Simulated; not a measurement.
Program: an electronic-structure code.

Input:

```yaml
crystal:
  lattice:
    - [-2.4605, 4.261711, 5.4163]
    - [4.921, 0.0, 5.4163]
    - [4.921, 8.523422, 0.0]
  atoms:
    - { symbol: Si, position: [0.15496272, 0.66382249, 0.91406258] }
    - { symbol: Si, position: [0.36196094, 0.83484652, 0.05667584] }
    - { symbol: Si, position: [0.25604436, 0.24858508, 0.13866629] }
    - { symbol: O, position: [0.25594367, 0.43736088, 0.99336556] }
    - { symbol: O, position: [0.26786615, 0.05771323, 0.0846362] }
    - { symbol: O, position: [0.75025531, 0.31552676, 0.19983755] }
    - { symbol: O, position: [0.44610844, 0.20329827, 0.2034633] }
    - { symbol: O, position: [0.06599592, 0.29492623, 0.27698259] }
    - { symbol: O, position: [0.77379677, 0.17333359, 0.9776856] }
    - { symbol: Si, position: [0.20122607, 0.65368199, 0.39613853] }
    - { symbol: Si, position: [0.31785639, 0.84716923, 0.57713948] }
    - { symbol: Si, position: [0.24507177, 0.25718237, 0.63669048] }
    - { symbol: O, position: [0.29582413, 0.43036309, 0.48472251] }
    - { symbol: O, position: [0.21634482, 0.0735922, 0.59430472] }
    - { symbol: O, position: [0.72284402, 0.325846, 0.70396518] }
    - { symbol: O, position: [0.42915289, 0.18365178, 0.7132815] }
    - { symbol: O, position: [0.04813511, 0.34010819, 0.75728893] }
    - { symbol: O, position: [0.76017112, 0.1717471, 0.48573484] }
    - { symbol: Si, position: [0.68677016, 0.15412204, 0.15611281] }
    - { symbol: Si, position: [0.82464662, 0.3365519, 0.33034736] }
    - { symbol: Si, position: [0.75286089, 0.74540873, 0.39327459] }
    - { symbol: O, position: [0.77226769, 0.92723635, 0.24278292] }
    - { symbol: O, position: [0.72368972, 0.56024947, 0.35273262] }
    - { symbol: O, position: [0.24726465, 0.8215671, 0.44606631] }
    - { symbol: O, position: [0.9599853, 0.68158198, 0.44191405] }
    - { symbol: O, position: [0.56221528, 0.80797014, 0.52820837] }
    - { symbol: O, position: [0.30929506, 0.67362594, 0.21923795] }
    - { symbol: Si, position: [0.66938912, 0.15369231, 0.66386695] }
    - { symbol: Si, position: [0.81117069, 0.35200135, 0.82544813] }
    - { symbol: Si, position: [0.71016014, 0.75655145, 0.91025827] }
    - { symbol: O, position: [0.75977005, 0.93256181, 0.75678893] }
    - { symbol: O, position: [0.69902901, 0.56670573, 0.86242336] }
    - { symbol: O, position: [0.23096873, 0.82053065, 0.95530844] }
    - { symbol: O, position: [0.91083353, 0.69625116, 0.97253076] }
    - { symbol: O, position: [0.23830137, 0.69143689, 0.73384817] }
basis:
  ecutwfc: 420.0
kpoints:
  mp_grid: { grid: [2, 2, 2] }
hamiltonian:
  xc: pbe
  pseudopotentials: { kind: paw, paw: { folder: soft_1 } }
scf:
  occupations: { method: fermi_dirac, width: 0.02 }
  lower_state_search: "off"
  max_iter: 2
neb:
  images: 5
  f_tol: 0.03
  initial_path: linear
  max_iterations: 8
  optimiser: fire
  spring: 1.0
  final_atoms:
    - { symbol: Si, position: [0.18507377, 0.64687886, 0.91841864] }
    - { symbol: Si, position: [0.31579381, 0.8797761, 0.07652483] }
    - { symbol: Si, position: [0.25125813, 0.20615149, 0.12095608] }
    - { symbol: O, position: [0.28331548, 0.41307994, 0.99003851] }
    - { symbol: O, position: [0.55889575, -0.15863139, 0.01145881] }
    - { symbol: O, position: [0.68533945, 0.3231559, 0.21212165] }
    - { symbol: O, position: [0.43519125, 0.14041677, 0.20097547] }
    - { symbol: O, position: [0.04601183, 0.26697402, 0.24531316] }
    - { symbol: O, position: [0.76824811, 0.18322836, 0.97762751] }
    - { symbol: Si, position: [0.17895703, 0.66407032, 0.41610208] }
    - { symbol: Si, position: [0.31867923, 0.85411536, 0.58192022] }
    - { symbol: Si, position: [0.25729861, 0.26109548, 0.64535856] }
    - { symbol: O, position: [0.29420165, 0.44261186, 0.49543579] }
    - { symbol: O, position: [0.22738209, 0.07943711, 0.60209715] }
    - { symbol: O, position: [0.74775191, 0.32524003, 0.69674561] }
    - { symbol: O, position: [0.44700257, 0.1832083, 0.71773197] }
    - { symbol: O, position: [0.06171916, 0.3342079, 0.77208839] }
    - { symbol: O, position: [0.75771705, 0.18133831, 0.48015726] }
    - { symbol: Si, position: [0.66877362, 0.144483, 0.15656071] }
    - { symbol: Si, position: [0.8083015, 0.3363215, 0.31731184] }
    - { symbol: Si, position: [0.75666053, 0.74431358, 0.38363846] }
    - { symbol: O, position: [0.79463305, 0.93077991, 0.23737419] }
    - { symbol: O, position: [0.73839609, 0.56439771, 0.33128185] }
    - { symbol: O, position: [0.20225872, 0.83356652, 0.47633922] }
    - { symbol: O, position: [0.9437498, 0.66761977, 0.45793692] }
    - { symbol: O, position: [0.55749274, 0.81646032, 0.50695849] }
    - { symbol: O, position: [0.27234646, 0.714999, 0.23754142] }
    - { symbol: Si, position: [0.68850304, 0.15534057, 0.65855073] }
    - { symbol: Si, position: [0.82108466, 0.35535347, 0.82450886] }
    - { symbol: Si, position: [0.75290378, 0.75536086, 0.89054185] }
    - { symbol: O, position: [0.79687801, 0.93263589, 0.73899815] }
    - { symbol: O, position: [0.7106559, 0.5766016, 0.850056] }
    - { symbol: O, position: [0.22518298, 0.81659957, 0.97177661] }
    - { symbol: O, position: [0.94432695, 0.67264574, 0.96086555] }
    - { symbol: O, position: [0.28118203, 0.68693301, 0.73955411] }
  order_check: true
```

Command:

```bash
$ dft run input.yaml --threads 4 --pin off --max-ram 10240MiB --backend cpu --events-out ev --progress --plain --runs-dir out
```

**Question.** Does this input run?

**Answer.** The run did not converge.

```
[...]
Error: did not converge after 2 iterations: dr2 = 3.76e0 (threshold 1.00e-7), under the density mixer `msr1`, which `scf.mixing.algorithm: auto` chose by the deck's other keys (type `scf.mixing.algorithm: msr1` to keep it); raise `scf.max_iter`, which need not help a stalled SCF, or adjust the mixing (`scf.mixing`) or, under a smearing, its width (`scf.occupations.width`, in either direction: another width is another result); this run sums exchange and correlation on more points than the dense …
```

The run behind this (35 atoms in its input, 2 SCF iterations) lasted 3.3 s of wall time on 4 threads of Arm Neoverse V2, with a peak memory of 1.4 GiB. The host was shared, and the program was a development build.
